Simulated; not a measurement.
# Al2S3O12: field gradients as cell or settings change, part 4 of 4

Aim: follow the field gradients at the nuclei of Al2S3O12 through further changes. The cell is a COD entry. Its positions were relaxed in an earlier run. Planned: a check of xc; xy shear strain of -4 %; atom 29 (O) moved by 0.15 Å; a check of shift with chi_scale with symmetry.

DFT, PBE, plane-wave PAW, default files, scalar-relativistic, as far as a step names no other.

## 5. A check on settings: kpoints.mp_grid.shift = [0.5, 0.5, 0.5], scf.initial_density.chi_scale = 0.0, crystal.symmetry = detect: false

input.yaml reads:

```yaml
crystal:
  lattice:
    - [4.016, 2.3186386811, 7.12]
    - [-4.016, 2.3186386811, 7.12]
    - [0.0, -4.6372773621, 7.12]
  atoms:
    - { symbol: Al, position: [0.1427321285, 0.1427321285, 0.1427321285] }
    - { symbol: Al, position: [0.8572678715, 0.8572678715, 0.8572678715] }
    - { symbol: Al, position: [0.3518252315, 0.3518252315, 0.3518252315] }
    - { symbol: Al, position: [0.6481747685, 0.6481747685, 0.6481747685] }
    - { symbol: S, position: [0.5403067869, 0.2486106286, 0.9628234189] }
    - { symbol: S, position: [0.9628234189, 0.5403067869, 0.2486106286] }
    - { symbol: S, position: [0.2486106286, 0.9628234189, 0.5403067869] }
    - { symbol: S, position: [0.4596932131, 0.7513893714, 0.0371765811] }
    - { symbol: S, position: [0.0371765811, 0.4596932131, 0.7513893714] }
    - { symbol: S, position: [0.7513893714, 0.0371765811, 0.4596932131] }
    - { symbol: O, position: [0.3823263497, 0.1994645508, -0.0083771258] }
    - { symbol: O, position: [-0.0083771258, 0.3823263497, 0.1994645508] }
    - { symbol: O, position: [0.1994645508, -0.0083771258, 0.3823263497] }
    - { symbol: O, position: [0.6176736503, 0.8005354492, 1.0083771258] }
    - { symbol: O, position: [1.0083771258, 0.6176736503, 0.8005354492] }
    - { symbol: O, position: [0.8005354492, 1.0083771258, 0.6176736503] }
    - { symbol: O, position: [0.7426458629, 0.1100269347, 0.8805077231] }
    - { symbol: O, position: [0.8805077231, 0.7426458629, 0.1100269347] }
    - { symbol: O, position: [0.1100269347, 0.8805077231, 0.7426458629] }
    - { symbol: O, position: [0.2573541371, 0.8899730653, 0.1194922769] }
    - { symbol: O, position: [0.1194922769, 0.2573541371, 0.8899730653] }
    - { symbol: O, position: [0.8899730653, 0.1194922769, 0.2573541371] }
    - { symbol: O, position: [0.5163734721, 0.4588522254, 0.8170979816] }
    - { symbol: O, position: [0.8170979816, 0.5163734721, 0.4588522254] }
    - { symbol: O, position: [0.4588522254, 0.8170979816, 0.5163734721] }
    - { symbol: O, position: [0.4836265279, 0.5411477746, 0.1829020184] }
    - { symbol: O, position: [0.1829020184, 0.4836265279, 0.5411477746] }
    - { symbol: O, position: [0.5411477746, 0.1829020184, 0.4836265279] }
    - { symbol: O, position: [0.5224314091, 0.2240095719, 0.1586699552] }
    - { symbol: O, position: [0.1586699552, 0.5224314091, 0.2240095719] }
    - { symbol: O, position: [0.2240095719, 0.1586699552, 0.5224314091] }
    - { symbol: O, position: [0.4775685909, 0.7759904281, 0.8413300448] }
    - { symbol: O, position: [0.8413300448, 0.4775685909, 0.7759904281] }
    - { symbol: O, position: [0.7759904281, 0.8413300448, 0.4775685909] }
  symmetry: { detect: false }
kpoints:
  mp_grid: { grid: [3, 3, 3], shift: [0.5, 0.5, 0.5] }
scf:
  occupations: { method: fermi_dirac, width: 0.02 }
  initial_density: { chi_scale: 0.0 }
hamiltonian:
  xc: pbe
  pseudopotentials: { kind: paw }
output:
  forces: true
  stress: true
  populations: true
  efg:
    quadrupole_moments_barn: { Al: 0.1466, S: -0.0694, O: -0.02558 }
    contact_densities: true
```

Launch:

```bash
> dft run input.yaml --threads 1 --pin off --max-ram 3072MiB --backend cpu --events-out ev --progress --plain --runs-dir out
```

What it wrote:

```text
Warning: RAYON_NUM_THREADS=1 ignored (pool sized by the plan → 1); use --threads N
Engine: dft, aarch64-unknown-linux-gnu
Pseudopotentials: kind: paw
Pseudopotential: Al, paw, valence charge 3, recommended cutoff 420 eV (normal), Al.paw
Pseudopotential: S, paw, valence charge 6, recommended cutoff 420 eV (normal), S.paw
Pseudopotential: O, paw, valence charge 6, recommended cutoff 420 eV (normal), O.paw
Functional definition: PBE
  parameter kappa = 0.804
  parameter beta = 0.06672455060314922
  exchange = pbe_x(kappa = kappa, mu = beta*pi^2/3)
  correlation = pbe_c(beta = beta)
Crystal: 34 atoms, lattice volume = 397.794 Å³
Basis set: ecut = 420 eV, 7829 PW (Γ), exchange–correlation on 120×120×120 points (8 copies of the dense FFT grid, shifted against one another)
Bands: 130, of which v1, the nominal top of the filled ones, is band 96 counted from 1 (95 counted from 0)
Symmetry: 1 space group operations
k-points: 14 of 27 (time reversal used)
Non-local potential: Al, projectors of the file, l = 0: 2, l = 1: 2, l = 2: 1
Non-local potential: S, projectors of the file, l = 0: 2, l = 1: 2, l = 2: 2
Non-local potential: O, projectors of the file, l = 0: 2, l = 1: 2, l = 2: 1
PAW form: soft (Blöchl's): semilocal exchange-correlation on the pseudo side does not see the compensation charge
PAW one-centre angular grid: Al, 110 points (default); XC on 64 Gauss nodes
PAW one-centre angular grid: S, 110 points (default); XC on 64 Gauss nodes
PAW one-centre angular grid: O, 110 points (default); XC on 64 Gauss nodes
Initial density: superposition of atomic densities (chi_scale 0, normalization cell)
Initial wavefunctions: pseudopotential atomic-orbital guess
Functional: x = pbe(κ = 0.804, μ = 0.2195149727645171), c = pbe(β = 0.06672455060314922)
SCF iter   1: F=—  HF=-21214.094307 eV  |F-HF|=—  |Δ(HF+E_count)|=         —  Δρ=1.73e-1  dr2=1.05e2  ethr=3.10e-3  ⟨swp⟩=6.0  Hψ=8133  notcnv=0  defer=46
preconditioner: auto → Resta (q_TF=auto, 2.416 Å⁻¹)  ε∞=2.9  [insulator: Δε(μ)=8.013 eV  Ē_g=18.785 eV  σ=0.020 eV  W_gap=1.00  n_scr=100 (ndim 8)  ℏωp=25.8 eV  f_vac=0.097  D(μ)=0.00/eV (n_scr^D=0)  ε∞_Penn≈2.9]
SCF iter   2: F=—  HF=-21183.195437 eV  |F-HF|=—  |Δ(HF+E_count)|=    3.09e1  Δρ=4.86e-2  dr2=2.94e0  ethr=3.10e-3  ⟨swp⟩=3.7  Hψ=4210  notcnv=0  defer=405
SCF iter   3: F=—  HF=-21183.017095 eV  |F-HF|=—  |Δ(HF+E_count)|=   1.78e-1  Δρ=2.50e-2  dr2=9.52e-1  ethr=1.53e-3  ⟨swp⟩=2.0  Hψ=2171  notcnv=0  defer=405
SCF iter   4: F=—  HF=-21183.047508 eV  |F-HF|=—  |Δ(HF+E_count)|=   3.04e-2  Δρ=2.47e-3  dr2=1.84e-2  ethr=4.96e-4  ⟨swp⟩=2.8  Hψ=2210  notcnv=0  defer=405
SCF iter   5: F=—  HF=-21183.050921 eV  |F-HF|=—  |Δ(HF+E_count)|=   3.41e-3  Δρ=1.16e-3  dr2=3.72e-3  ethr=9.58e-6  ⟨swp⟩=2.3  Hψ=2746  notcnv=0  defer=405
SCF iter   6: F=—  HF=-21183.052500 eV  |F-HF|=—  |Δ(HF+E_count)|=   1.58e-3  Δρ=3.34e-4  dr2=4.24e-4  ethr=1.94e-6  ⟨swp⟩=2.0  Hψ=2628  notcnv=0  defer=405
SCF iter   7: F=—  HF=-21183.052654 eV  |F-HF|=—  |Δ(HF+E_count)|=   1.54e-4  Δρ=8.52e-5  dr2=3.06e-5  ethr=2.21e-7  ⟨swp⟩=2.0  Hψ=2331  notcnv=0  defer=405
SCF iter   8: F=—  HF=-21183.052705 eV  |F-HF|=—  |Δ(HF+E_count)|=   5.14e-5  Δρ=2.92e-5  dr2=3.15e-6  ethr=1.59e-8  ⟨swp⟩=2.0  Hψ=2989  notcnv=0  defer=405
SCF iter   9: F=—  HF=-21183.052705 eV  |F-HF|=—  |Δ(HF+E_count)|=   1.18e-7  Δρ=1.79e-5  dr2=9.89e-7  ethr=1.64e-9  ⟨swp⟩=2.0  Hψ=2735  notcnv=0  defer=405
SCF iter  10: F=-21183.052705 eV  HF=-21183.052705 eV  |F-HF|=1.12e-8  |Δ(HF+E_count)|=   2.18e-7  Δρ=2.27e-6  dr2=2.39e-8  ethr=5.21e-11  ⟨swp⟩=14.1  Hψ=12539  notcnv=0
SCF 1 converged in 10 iterations: F = -21183.052705 eV  dr2 = 2.39e-8
SCF converged after 10 iterations
Free energy (F): -21183.052705 eV
Harris-Foulkes:  -21183.052705 eV  (|F-HF|=1.12e-8)
Internal energy: -21183.052705 eV  (E = F + TS)
E sigma→0 (E₀):  -21183.052705 eV
Fermi energy:    6.409466 eV
--- Per-component energies (eV) ---
  E_band       = -896.828905
  E_kinetic    = 5082.091728
  E_local      = -12677.463649  (includes V_loc(G=0)·N_el)
  E_nonlocal   = 1346.054787
  E_hartree    = 4600.383421
  E_xc         = -2524.076427
  E_vxc        = -2918.586405  (∫ρ·V_xc dr)
  E_paw        = -9287.091024  (= ΣΔE_a)
  E_vpaw       = -929.750392  (= ΣTr[D̂ρ^β])
  E_aug_tail   = 0.060508  (compensation charges beyond the density's cutoff)
  E_ewald      = -7723.012049
  E_smearing   = -0.000000  (= −TS)
  E_closure    = -0.000000  (closes the sum)
  Σ components = -21183.052705   (vs F -21183.052705, Δ=0.00e0)
--- Forces (eV/Å), atoms counted from 1 ---
  atom   1  Al    -0.00000190    -0.00000003     0.00008179
  atom   2  Al    -0.00000164    -0.00000021    -0.00007385
  atom   3  Al    -0.00000200     0.00000294     0.00094932
  atom   4  Al     0.00000367    -0.00000142    -0.00095658
  atom   5  S      0.00239383    -0.00011803    -0.00081816
  atom   6  S     -0.00109671     0.00213337    -0.00081707
  atom   7  S     -0.00129808    -0.00201381    -0.00082016
  atom   8  S     -0.00239316     0.00011979     0.00081927
  atom   9  S      0.00109375    -0.00213064     0.00081858
  atom  10  S      0.00129878     0.00201155     0.00082018
  atom  11  O      0.00000292     0.00016953    -0.00029335
  atom  12  O     -0.00014429    -0.00008248    -0.00029535
  atom  13  O      0.00014710    -0.00008929    -0.00029364
  atom  14  O     -0.00000452    -0.00017353     0.00029301
  atom  15  O      0.00015105     0.00008262     0.00029456
  atom  16  O     -0.00014808     0.00009115     0.00029227
  atom  17  O     -0.00167596     0.00036798     0.00122003
  atom  18  O      0.00052027    -0.00163801     0.00122085
  atom  19  O      0.00116025     0.00126789     0.00122634
  atom  20  O      0.00167786    -0.00037028    -0.00122407
  atom  21  O     -0.00051855     0.00164054    -0.00122572
  atom  22  O     -0.00116143    -0.00126824    -0.00122592
  atom  23  O      0.00049002     0.00025001    -0.00054921
  atom  24  O     -0.00046138     0.00030087    -0.00054711
  atom  25  O     -0.00003136    -0.00054407    -0.00055360
  atom  26  O     -0.00048701    -0.00024809     0.00055149
  atom  27  O      0.00045635    -0.00029829     0.00055193
  atom  28  O      0.00003267     0.00054425     0.00055374
  atom  29  O     -0.00043023     0.00035561    -0.00020339
  atom  30  O     -0.00009269    -0.00055073    -0.00020467
  atom  31  O      0.00052074     0.00019191    -0.00020431
  atom  32  O      0.00042583    -0.00035713     0.00020421
  atom  33  O      0.00009636     0.00054551     0.00020466
  atom  34  O     -0.00052129    -0.00018971     0.00020573
  max |Σ_I F_I| component: 1.82e-6 eV/Å
--- Stress (GPa, compression-positive) ---
        3.143871      -0.000001       0.000007
       -0.000002       3.143877      -0.000002
        0.000011      -0.000000       3.489589
  P = ⅓ Tr σ = 3.2591 GPa (32.591 kbar)
--- PAW observables at the nuclei: V_zz in 10²¹ V/m², potentials from the cell's mean, atoms counted from 1 ---
  atom   1  Al V_zz =    -0.161770   η = 0.0000   by run symmetry: not_imposed   C_q = -0.5734 MHz
            electrostatic potential = -1224.700167 V   contact ρ = 10076.588368 e/Å³
  atom   2  Al V_zz =    -0.161774   η = 0.0000   by run symmetry: not_imposed   C_q = -0.5735 MHz
            electrostatic potential = -1224.700164 V   contact ρ = 10076.588366 e/Å³
  atom   3  Al V_zz =    +0.090418   η = 0.0000   by run symmetry: not_imposed   C_q = +0.3205 MHz
            electrostatic potential = -1224.756672 V   contact ρ = 10076.764250 e/Å³
  atom   4  Al V_zz =    +0.090415   η = 0.0000   by run symmetry: not_imposed   C_q = +0.3205 MHz
            electrostatic potential = -1224.756673 V   contact ρ = 10076.764248 e/Å³
  atom   5  S  V_zz =    +1.493414   η = 0.5346   by run symmetry: not_imposed   C_q = -2.5061 MHz
            electrostatic potential = -1623.524073 V   contact ρ = 19753.066118 e/Å³
  atom   6  S  V_zz =    +1.493413   η = 0.5346   by run symmetry: not_imposed   C_q = -2.5061 MHz
            electrostatic potential = -1623.524042 V   contact ρ = 19753.066089 e/Å³
  atom   7  S  V_zz =    +1.493423   η = 0.5346   by run symmetry: not_imposed   C_q = -2.5061 MHz
            electrostatic potential = -1623.524137 V   contact ρ = 19753.066183 e/Å³
  atom   8  S  V_zz =    +1.493421   η = 0.5346   by run symmetry: not_imposed   C_q = -2.5061 MHz
            electrostatic potential = -1623.524136 V   contact ρ = 19753.066181 e/Å³
  atom   9  S  V_zz =    +1.493424   η = 0.5346   by run symmetry: not_imposed   C_q = -2.5061 MHz
            electrostatic potential = -1623.524138 V   contact ρ = 19753.066184 e/Å³
  atom  10  S  V_zz =    +1.493424   η = 0.5346   by run symmetry: not_imposed   C_q = -2.5061 MHz
            electrostatic potential = -1623.524146 V   contact ρ = 19753.066190 e/Å³
  atom  11  O  V_zz =   +15.160340   η = 0.0908   by run symmetry: not_imposed   C_q = -9.3770 MHz
            electrostatic potential = -619.271822 V   contact ρ = 2155.659441 e/Å³
  atom  12  O  V_zz =   +15.160345   η = 0.0908   by run symmetry: not_imposed   C_q = -9.3770 MHz
            electrostatic potential = -619.271847 V   contact ρ = 2155.659447 e/Å³
  atom  13  O  V_zz =   +15.160327   η = 0.0908   by run symmetry: not_imposed   C_q = -9.3770 MHz
            electrostatic potential = -619.271751 V   contact ρ = 2155.659421 e/Å³
  atom  14  O  V_zz =   +15.160329   η = 0.0908   by run symmetry: not_imposed   C_q = -9.3770 MHz
            electrostatic potential = -619.271761 V   contact ρ = 2155.659424 e/Å³
  atom  15  O  V_zz =   +15.160328   η = 0.0908   by run symmetry: not_imposed   C_q = -9.3770 MHz
            electrostatic potential = -619.271752 V   contact ρ = 2155.659422 e/Å³
  atom  16  O  V_zz =   +15.160327   η = 0.0908   by run symmetry: not_imposed   C_q = -9.3770 MHz
            electrostatic potential = -619.271750 V   contact ρ = 2155.659421 e/Å³
  atom  17  O  V_zz =   +14.676902   η = 0.2424   by run symmetry: not_imposed   C_q = -9.0780 MHz
            electrostatic potential = -619.388405 V   contact ρ = 2156.385158 e/Å³
  atom  18  O  V_zz =   +14.676906   η = 0.2424   by run symmetry: not_imposed   C_q = -9.0780 MHz
            electrostatic potential = -619.388427 V   contact ρ = 2156.385164 e/Å³
  atom  19  O  V_zz =   +14.676890   η = 0.2424   by run symmetry: not_imposed   C_q = -9.0780 MHz
            electrostatic potential = -619.388333 V   contact ρ = 2156.385138 e/Å³
  atom  20  O  V_zz =   +14.676891   η = 0.2424   by run symmetry: not_imposed   C_q = -9.0780 MHz
            electrostatic potential = -619.388337 V   contact ρ = 2156.385140 e/Å³
  atom  21  O  V_zz =   +14.676890   η = 0.2424   by run symmetry: not_imposed   C_q = -9.0780 MHz
            electrostatic potential = -619.388338 V   contact ρ = 2156.385140 e/Å³
  atom  22  O  V_zz =   +14.676889   η = 0.2424   by run symmetry: not_imposed   C_q = -9.0780 MHz
            electrostatic potential = -619.388331 V   contact ρ = 2156.385138 e/Å³
  atom  23  O  V_zz =   +15.051804   η = 0.1208   by run symmetry: not_imposed   C_q = -9.3099 MHz
            electrostatic potential = -619.269552 V   contact ρ = 2156.119262 e/Å³
  atom  24  O  V_zz =   +15.051810   η = 0.1208   by run symmetry: not_imposed   C_q = -9.3099 MHz
            electrostatic potential = -619.269587 V   contact ρ = 2156.119271 e/Å³
  atom  25  O  V_zz =   +15.051792   η = 0.1208   by run symmetry: not_imposed   C_q = -9.3099 MHz
            electrostatic potential = -619.269475 V   contact ρ = 2156.119241 e/Å³
  atom  26  O  V_zz =   +15.051792   η = 0.1208   by run symmetry: not_imposed   C_q = -9.3099 MHz
            electrostatic potential = -619.269485 V   contact ρ = 2156.119243 e/Å³
  atom  27  O  V_zz =   +15.051791   η = 0.1208   by run symmetry: not_imposed   C_q = -9.3099 MHz
            electrostatic potential = -619.269474 V   contact ρ = 2156.119240 e/Å³
  atom  28  O  V_zz =   +15.051790   η = 0.1208   by run symmetry: not_imposed   C_q = -9.3099 MHz
            electrostatic potential = -619.269468 V   contact ρ = 2156.119240 e/Å³
  atom  29  O  V_zz =   +14.792866   η = 0.1126   by run symmetry: not_imposed   C_q = -9.1497 MHz
            electrostatic potential = -619.298198 V   contact ρ = 2156.351461 e/Å³
  atom  30  O  V_zz =   +14.792871   η = 0.1126   by run symmetry: not_imposed   C_q = -9.1497 MHz
            electrostatic potential = -619.298223 V   contact ρ = 2156.351468 e/Å³
  atom  31  O  V_zz =   +14.792857   η = 0.1126   by run symmetry: not_imposed   C_q = -9.1497 MHz
            electrostatic potential = -619.298148 V   contact ρ = 2156.351448 e/Å³
  atom  32  O  V_zz =   +14.792857   η = 0.1126   by run symmetry: not_imposed   C_q = -9.1497 MHz
            electrostatic potential = -619.298146 V   contact ρ = 2156.351447 e/Å³
  atom  33  O  V_zz =   +14.792857   η = 0.1126   by run symmetry: not_imposed   C_q = -9.1497 MHz
            electrostatic potential = -619.298145 V   contact ρ = 2156.351446 e/Å³
  atom  34  O  V_zz =   +14.792857   η = 0.1126   by run symmetry: not_imposed   C_q = -9.1497 MHz
            electrostatic potential = -619.298144 V   contact ρ = 2156.351447 e/Å³
--- Band table (eV; the first three rows and the last of 14) ---
[... 4 lines left out ...]
--- Löwdin populations: 34 sites ---
  site symbol       q [e]
     0     Al      1.7313
     1     Al      1.7313
     2     Al      1.7403
     3     Al      1.7403
     4      S      3.4470
     5      S      3.4470
     6      S      3.4470
     7      S      3.4470
     8      S      3.4470
     9      S      3.4470
    10      O      6.7140
    11      O      6.7140
    12      O      6.7140
    13      O      6.7140
    14      O      6.7140
    15      O      6.7140
    16      O      6.6946
    17      O      6.6946
    18      O      6.6946
    19      O      6.6946
    20      O      6.6946
    21      O      6.6946
    22      O      6.7028
    23      O      6.7028
    24      O      6.7028
    25      O      6.7028
    26      O      6.7028
    27      O      6.7028
    28      O      6.7132
    29      O      6.7132
    30      O      6.7132
    31      O      6.7132
    32      O      6.7132
    33      O      6.7132
  spilling = 0.017852 (of n_electrons = 192.000000)
```

It took 3.2 min on 1 thread of Arm Neoverse V1, shared host; peak memory 0.97 GiB.

State: gap on the mesh 6.40 eV, largest force 0.003 eV/Å, pressure 3.3 GPa.

Beside the values of step 1 (V_zz in 10²¹ V/m²):

```csv
site,atoms,"V_zz, PBE relaxed","V_zz, new settings","η, PBE relaxed","η, new settings"
Al1,"1, 2",-0.16,-0.16,0.00,0.00
Al3,"3, 4",0.090,0.090,0.00,0.00
S,"5, 6, 7, …",1.49,1.49,0.53,0.53
O11,"11, 12, 13, …",15.16,15.16,0.09,0.09
O17,"17, 18, 19, …",14.68,14.68,0.24,0.24
O23,"23, 24, 25, …",15.05,15.05,0.12,0.12
O29,"29, 30, 31, …",14.79,14.79,0.11,0.11
```

The sizes of the gradients above 0.15 moved by less than 0.1 % at any site. The free energy stayed within 0.1 meV/atom.

## 6. Simulated spectra, from step 4

These are for the changed cell of step 4 (atom 29 (O) moved by 0.15 Å, ions not relaxed; gap on the mesh 6.23 eV, largest force 3.334 eV/Å, pressure 3.8 GPa).

³³S (I = 3/2, Q = -69.40 mb) at 9.40 T, Larmor frequency 30.8 MHz. Second-order quadrupolar shifts of the central transition; chemical shifts are not computed, so all sites share one zero.

```csv
site,count,C_Q (MHz),η,ν_Q (MHz),δ_QIS (ppm)
S5,1,2.62,0.94,1.31,-235.0
S6,1,-2.48,0.52,1.24,-177.7
S7,1,-2.50,0.54,1.25,-180.9
S8,1,-2.46,0.63,1.23,-182.0
S9,1,-2.49,0.56,1.24,-180.6
S10,1,-2.47,0.57,1.24,-179.0
```

³³S central transition, under fast magic-angle spinning:

kHz, intensity and a bar:
```
    -16.8          0 
    -16.0          1 
    -15.3          3 #
    -14.5          3 #
    -13.7          4 #
    -13.0          9 ###
    -12.2         12 ####
    -11.4         13 ####
    -10.7         23 #######
     -9.9         32 #########
     -9.1         39 ############
     -8.4         52 ################
     -7.6         75 #######################
     -6.8        100 ##############################
     -6.0         77 #######################
     -5.3         77 #######################
     -4.5         89 ###########################
     -3.7         73 ######################
     -3.0         58 #################
     -2.2         50 ###############
     -1.4         45 #############
     -0.7         35 ###########
      0.1          4 #
      0.9          0
```

## 7. What came out

What follows sums up all 4 parts.

```
                                                                                                                              quantity                                                                                                                                                          value
                                                                                                                        state (step 1)                                                                                            gap on the mesh 6.26 eV, largest force 0.003 eV/Å, pressure 3.3 GPa
                                                                                                      V_zz by site, step 1 (10²¹ V/m²)                                                                                       Al1 -0.16, Al3 0.090, S 1.49, O11 15.16, O17 14.68, O23 15.05, O29 14.79
                                                                                                           largest C_Q in size, step 1                                                                                                                                           9.38 MHz, ¹⁷O at O11
                                                                                          step 2 (hamiltonian.xc = lda) against step 1                                                  2.6 % in the median, 3 % at the site that moves most (small gradients counted from 0.15; Al1, -0.16 to -0.16)
                                                                                       step 3 (xy shear strain of -4 %) against step 1  3 % in the median, over a factor of two at the site that moves most (small gradients counted from 0.15; Al3, 0.090 to -0.70), with a change of sign at Al3, S
                                                                                   step 4 (atom 29 (O) moved by 0.15 Å) against step 1      0.3 % in the median, over a factor of two at the site that moves most (small gradients counted from 0.15; Al3, 0.090 to 0.34), with a change of sign at S
step 5 (kpoints.mp_grid.shift = [0.5, 0.5, 0.5], scf.initial_density.chi_scale = 0.0, crystal.symmetry = detect: false) against step 1                                                                                                                                    less than 0.1 % at any site
```

**Reading.** Site O11 (1 S at 1.48 Å, 1 Al at 1.88 Å, angle 154°) carries the largest gradient. For step 4: at 9.40 T the ³³S line of the largest coupling listed spans about 16 kHz under magic-angle spinning and 54 kHz static, from the quadrupolar part alone (no shift anisotropy).

The gaps are Kohn-Sham values of a semilocal functional, not quasiparticle or optical gaps. Such gaps usually fall short of the measured ones.
